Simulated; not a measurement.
# AlGeH₅ (singlet): one geometry, many settings at distance Al2–H7 = 1.458 Å

Aim: run AlGeH₅ (singlet) at one geometry under a spread of methods and options, and see what each costs and gives.

The runs use an electronic-structure code, Gaussian basis; the settings change from run to run.

26 further runs of the same task are left out: 1 for a mislabelled method, 18 that didn't finish, 7 set aside as unsound or not needed.

### 1 What is computed

The geometry derives from a PBE0/def2-TZVP stationary point (not a proven minimum). One bond is set to the value named and the two fragments are kept rigid. No spin-orbit coupling is included. The filled d shell of Ge may be among the frozen orbitals whatever the setting's name suggests; the logs give the count.

7 atoms, charge 0, spin multiplicity 1.

Atoms are counted from 1 here; the program's logs count them from 0.

Bond lengths: Ge1–Al2 2.479 Å, Ge1–H3 1.541 Å, Ge1–H4 1.543 Å, Ge1–H5 1.543 Å, Al2–H6 1.588 Å, Al2–H7 1.458 Å. Angles: Al2–Ge1–H3 113.9°, Al2–Ge1–H4 111.3°, Al2–Ge1–H5 111.3°, H3–Ge1–H4 106.9°, H3–Ge1–H5 106.9°, H4–Ge1–H5 106.0°, Ge1–Al2–H6 121.3°, Ge1–Al2–H7 119.4°, H6–Al2–H7 119.3°.

### 2 CISD/def2-SVP

Input file in.yaml:

```yaml
crystal:
  periodic: [false, false, false]
  atoms:
    - {symbol: Ge, position_ang: [0.000000, -0.000192, 0.684765]}
    - {symbol: Al, position_ang: [0.000000, -0.000066, -1.793948]}
    - {symbol: H, position_ang: [0.000000, 1.407934, 1.309699]}
    - {symbol: H, position_ang: [1.232737, -0.739842, 1.245836]}
    - {symbol: H, position_ang: [-1.232737, -0.739842, 1.245836]}
    - {symbol: H, position_ang: [0.000000, 1.357084, -2.617977]}
    - {symbol: H, position_ang: [0.000000, -1.269702, -2.510739]}
basis:
  gaussian: {orbitals: def2-SVP}
hamiltonian: {pseudopotentials: {relativity: scalar}}
correlation: {active_space: {ras: {orbitals: [6, 0, 50], electrons: 12, max_holes: 2, max_particles: 2}, fixed_orbitals: true}}
output: {forces: true}
```

On the command line:

```
> dft run in.yaml --threads 1 --pin off --events-out ev --progress --plain --max-ram 2393MiB
```

Log:

```text
Functional definition: HF
  name "HF"
  cite "Fock, Z. Phys. 61, 126 (1930) doi:10.1007/BF01340294"
  parent pbe
  exchange = exact_x
  correlation = 0
727 factors; integrals over basis functions are off by at most 1.3e-3 eV
mean field evaluation 1: about -63601.8528 eV, gradient 1.2e1 eV
mean field evaluation 2: about -63601.8667 eV, gradient 1.2e1 eV
mean field evaluation 4: about -63602.6514 eV, gradient 1.3e0 eV
mean field evaluation 8: about -63602.6550 eV, gradient 7.3e-4 eV
mean field -63602.65504744 eV, -2337.3544615654 hartree, gradient 2.8e-6 eV, S^2 0.000000; 0 other end points of the search recorded, 0 dependent functions left out
reference -63602.65504744 eV, -2337.3544615654 hartree; 25, 25 occupied and 50, 50 virtual orbitals, 727 factors
state -63607.97929511 eV, -2337.5501240584 hartree
the calculation of the forces begins
Total energy: -63607.97929511 eV, -2337.5501240584 hartree
Relativity: scalar
Atom 0 at     0.000000    -0.000192     0.684765 Å, force     0.000000     0.021396     0.169114 eV/Å
Atom 1 at     0.000000    -0.000066    -1.793948 Å, force     0.000000     1.963749     0.878355 eV/Å
Atom 2 at     0.000000     1.407934     1.309699 Å, force     0.000000    -0.080728    -0.023445 eV/Å
Atom 3 at     1.232737    -0.739842     1.245836 Å, force    -0.058134     0.038116    -0.017278 eV/Å
Atom 4 at    -1.232737    -0.739842     1.245836 Å, force     0.058134     0.038116    -0.017278 eV/Å
Atom 5 at     0.000000     1.357084    -2.617977 Å, force    -0.000000    -0.093841     0.081921 eV/Å
Atom 6 at     0.000000    -1.269702    -2.510739 Å, force     0.000000    -1.886809    -1.071390 eV/Å
Dipole moment:    -0.000000    -0.032614    -0.149271 e Å
```

It took 4.7 s on 1 thread of Arm Neoverse V2, shared host; peak memory 0.38 GiB.

From the report: 66,303 determinants.

### 3 CISD/cc-pVDZ

in.yaml: that of step 2 with these lines changed.

```diff
@@ -11,5 +11,5 @@
 basis:
-  gaussian: {orbitals: def2-SVP}
-hamiltonian: {pseudopotentials: {relativity: scalar}}
-correlation: {active_space: {ras: {orbitals: [6, 0, 50], electrons: 12, max_holes: 2, max_particles: 2}, fixed_orbitals: true}}
+  gaussian: {orbitals: cc-pVDZ}
+correlation: {active_space: {ras: {orbitals: [6, 0, 45], electrons: 12, max_holes: 2, max_particles: 2}, fixed_orbitals: true}}
+accuracy: high
 output: {forces: true}
```

The command is unchanged.

Log, cut to the lines that bear on the results:

```text
Functional definition: HF
  name "HF"
  cite "Fock, Z. Phys. 61, 126 (1930) doi:10.1007/BF01340294"
  parent pbe
[...]
1585 factors; integrals over basis functions are off by at most 4.4e-9 eV
[...]
mean field -63134.04492040 eV, -2320.1333570321 hartree, gradient 1.1e-8 eV, S^2 0.000000; 0 other end points of the search recorded, 0 dependent functions left out
reference -63134.04492040 eV, -2320.1333570321 hartree; 25, 25 occupied and 45, 45 virtual orbitals, 1585 factors
state -63139.38001141 eV, -2320.3294180106 hartree
[...]
Total energy: -63139.38001141 eV, -2320.3294180106 hartree
Atom 0 at     0.000000    -0.000192     0.684765 Å, force     0.000000     0.026258     0.233563 eV/Å
Atom 1 at     0.000000    -0.000066    -1.793948 Å, force    -0.000000     1.916918     0.776229 eV/Å
Atom 2 at     0.000000     1.407934     1.309699 Å, force     0.000000     0.060007     0.031901 eV/Å
Atom 3 at     1.232737    -0.739842     1.245836 Å, force     0.061186    -0.034528     0.028570 eV/Å
Atom 4 at    -1.232737    -0.739842     1.245836 Å, force    -0.061186    -0.034528     0.028570 eV/Å
Atom 5 at     0.000000     1.357084    -2.617977 Å, force    -0.000000     0.012620     0.010921 eV/Å
Atom 6 at     0.000000    -1.269702    -2.510739 Å, force     0.000000    -1.946747    -1.109753 eV/Å
Dipole moment:    -0.000000    -0.030251    -0.142948 e Å
```

It took 9.5 s on 1 thread of Arm Neoverse V2, shared host; peak memory 0.33 GiB.

From the report: 53,881 determinants.

### 4 MP2 on UHF/cc-pVDZ

in.yaml: that of step 3 with these lines changed.

```diff
@@ -11,5 +11,5 @@
 basis:
-  gaussian: {orbitals: cc-pVDZ}
-correlation: {active_space: {ras: {orbitals: [6, 0, 45], electrons: 12, max_holes: 2, max_particles: 2}, fixed_orbitals: true}}
-accuracy: high
+  gaussian: {orbitals: cc-pVDZ, point_charges: [{charge: -1.00, position_ang: [6.148, -0.746, 0.626]}]}
+magnetization: {spin_polarized: true, initial_magnetization: 0}
+correlation: {method: mp2, electrons: outside_noble_gas}
 output: {forces: true}
```

The command is unchanged.

Log, cut to the lines that bear on the results:

```text
Functional definition: HF
  name "HF"
  cite "Fock, Z. Phys. 61, 126 (1930) doi:10.1007/BF01340294"
  parent pbe
[...]
721 factors; integrals over basis functions are off by at most 9.8e-4 eV
[...]
mean field -63134.12879714 eV, -2320.1364394453 hartree, gradient 2.7e-6 eV, S^2 0.000000; 0 other end points of the search recorded, 0 dependent functions left out
19 core orbitals not correlated: weight in the atoms' cores, before any rotation towards them, 0.999 or more for the frozen orbitals, at most 0.000 for the correlated occupied ones
reference -63134.12879714 eV, -2320.1364394453 hartree; 6, 6 occupied and 45, 45 virtual orbitals, 721 factors
second order -4.61452200 eV of doubles, -0.00000000 eV of singles
[...]
Total energy: -63138.74331914 eV, -2320.3060200011 hartree
Atom 0 at     0.000000    -0.000192     0.684765 Å, force     0.189222    -0.028880     0.264485 eV/Å
Atom 1 at     0.000000    -0.000066    -1.793948 Å, force     0.228188     1.897681     0.950532 eV/Å
Atom 2 at     0.000000     1.407934     1.309699 Å, force    -0.065567     0.070420     0.019863 eV/Å
Atom 3 at     1.232737    -0.739842     1.245836 Å, force    -0.034010     0.003961    -0.037155 eV/Å
Atom 4 at    -1.232737    -0.739842     1.245836 Å, force    -0.144236    -0.027764     0.040689 eV/Å
Atom 5 at     0.000000     1.357084    -2.617977 Å, force    -0.061346     0.041602    -0.045643 eV/Å
Atom 6 at     0.000000    -1.269702    -2.510739 Å, force    -0.074959    -1.963550    -1.165720 eV/Å
Dipole moment:     0.164641    -0.061021    -0.099313 e Å
```

Run time: 2.7 s. Hardware: 1 thread of Arm Neoverse V2, shared host.

From the report: ⟨S²⟩ of the determinant 0.000 (pure singlet: 0.00).

### 5 BCCD(T)/cc-pVDZ

in.yaml: that of step 4 with these lines changed.

```diff
@@ -11,5 +11,6 @@
 basis:
-  gaussian: {orbitals: cc-pVDZ, point_charges: [{charge: -1.00, position_ang: [6.148, -0.746, 0.626]}]}
-magnetization: {spin_polarized: true, initial_magnetization: 0}
-correlation: {method: mp2, electrons: outside_noble_gas}
-output: {forces: true}
+  gaussian: {orbitals: cc-pVDZ, point_charges: [{charge: 0.50, position_ang: [5.682, 0.318, 0.160]}]}
+magnetization: {spin_polarized: false}
+hamiltonian: {xc: {name: PBE}}
+correlation: {method: bccd_t, electrons: outside_noble_gas}
+accuracy: high
```

The command is unchanged.

Log, cut to the lines that bear on the results:

```text
Functional definition: PBE
  name "PBE"
  cite "Perdew, Burke & Ernzerhof, Phys. Rev. Lett. 77, 3865 (1996) doi:10.1103/PhysRevLett.77.3865"
  parent pbe
[...]
1583 factors; integrals over basis functions are off by at most 4.8e-9 eV
[...]
mean field -63181.97453878 eV, -2321.8947380197 hartree, gradient 2.5e-8 eV, S^2 0.000000; 0 other end points of the search recorded, 0 dependent functions left out
19 core orbitals not correlated: weight in the atoms' cores, before any rotation towards them, 0.999 or more for the frozen orbitals, at most 0.000 for the correlated occupied ones
reference -63133.19401216 eV, -2320.1020867309 hartree; 6, 6 occupied and 45, 45 virtual orbitals, 1583 factors
second order -4.88618913 eV of doubles, -0.35168893 eV of singles
cycle   1  -6.02117937 eV  change   -7.9e-1 eV  update   6.3e-2
[...]
cycle  21  -6.29717266 eV  change  -2.1e-10 eV  update  7.9e-10
perturbative correction -0.12233489 eV, -0.0044957241 hartree
Total energy: -63139.61351970 eV, -2320.3379992819 hartree
```

It took 9.5 s on 1 thread of Arm Neoverse V2, shared host.

From the report: correlation -6.4195 eV; largest double amplitude 0.03.

### 6 CCSDTQ on RHF/STO-3G

in.yaml: that of step 5 with these lines changed.

```diff
@@ -11,6 +11,4 @@
 basis:
-  gaussian: {orbitals: cc-pVDZ, point_charges: [{charge: 0.50, position_ang: [5.682, 0.318, 0.160]}]}
+  gaussian: {orbitals: STO-3G}
 magnetization: {spin_polarized: false}
-hamiltonian: {xc: {name: PBE}}
-correlation: {method: bccd_t, electrons: outside_noble_gas}
-accuracy: high
+correlation: {method: ccsdtq, electrons: valence}
```

Launched as before.

Log, cut to the lines that bear on the results:

```text
Functional definition: HF
  name "HF"
  cite "Fock, Z. Phys. 61, 126 (1930) doi:10.1007/BF01340294"
  parent pbe
[...]
474 factors; integrals over basis functions are off by at most 3.3e-8 eV
[...]
mean field -62414.18671701 eV, -2293.6790559948 hartree, gradient 1.9e-6 eV, S^2 0.000000; 1 other end points of the search recorded, 0 dependent functions left out
14 core orbitals not correlated: weight in the atoms' cores, before any rotation towards them, 0.999 or more for the frozen orbitals, at most 0.000 for the correlated occupied ones
reference -62414.18671701 eV, -2293.6790559948 hartree; 11, 11 occupied and 7, 7 virtual orbitals, 474 factors
second order -1.81858232 eV of doubles, -0.00000000 eV of singles
cycle   1  -2.37044509 eV  change   -5.5e-1 eV  update   6.6e-2
[...]
cycle  20  -2.71373560 eV  change    8.7e-9 eV  update   1.2e-6
Total energy: -62416.90045260 eV, -2293.7787839386 hartree
```

Wall time 35 s (1 thread of Arm Neoverse V2, shared host); peak memory 0.64 GiB.

From the report: correlation -2.7137 eV; T1 0.005; largest double amplitude 0.07.

### 7 All runs side by side

Where basis and cores are those of an earlier RCCSDT(Q)/cc-pVDZ run (-63140.0222 eV), and the state is the same kind, the miss against it is given.

```csv
level,correlated,functions,energy (eV),from RCCSDT(Q) (meV),time
CISD/def2-SVP (relativity set),outside noble gas,75,-63607.9793,,4.7 s
CISD/cc-pVDZ,outside noble gas,70,-63139.3800,642.2,9.5 s
MP2 on UHF/cc-pVDZ (beside a point charge),outside noble gas,70,-63138.7433,,2.7 s
"BCCD(T)/cc-pVDZ (beside a point charge, on PBE orbitals)",outside noble gas,70,-63139.6135,,9.5 s
CCSDTQ on RHF/STO-3G,valence,32,-62416.9005,,35 s
```

### 8 What came out

```
quantity                                              value
    runs                                                  5
quickest  MP2 on UHF/cc-pVDZ (beside a point charge), 2.7 s
 slowest                         CCSDTQ on RHF/STO-3G, 35 s
```

In words: Total energies in different bases, with other cores or another treatment of relativity can't be set against each other. CCSDTQ on RHF/STO-3G took 13 times as long as MP2 on UHF/cc-pVDZ (beside a point charge); the jobs differ in more than the method.
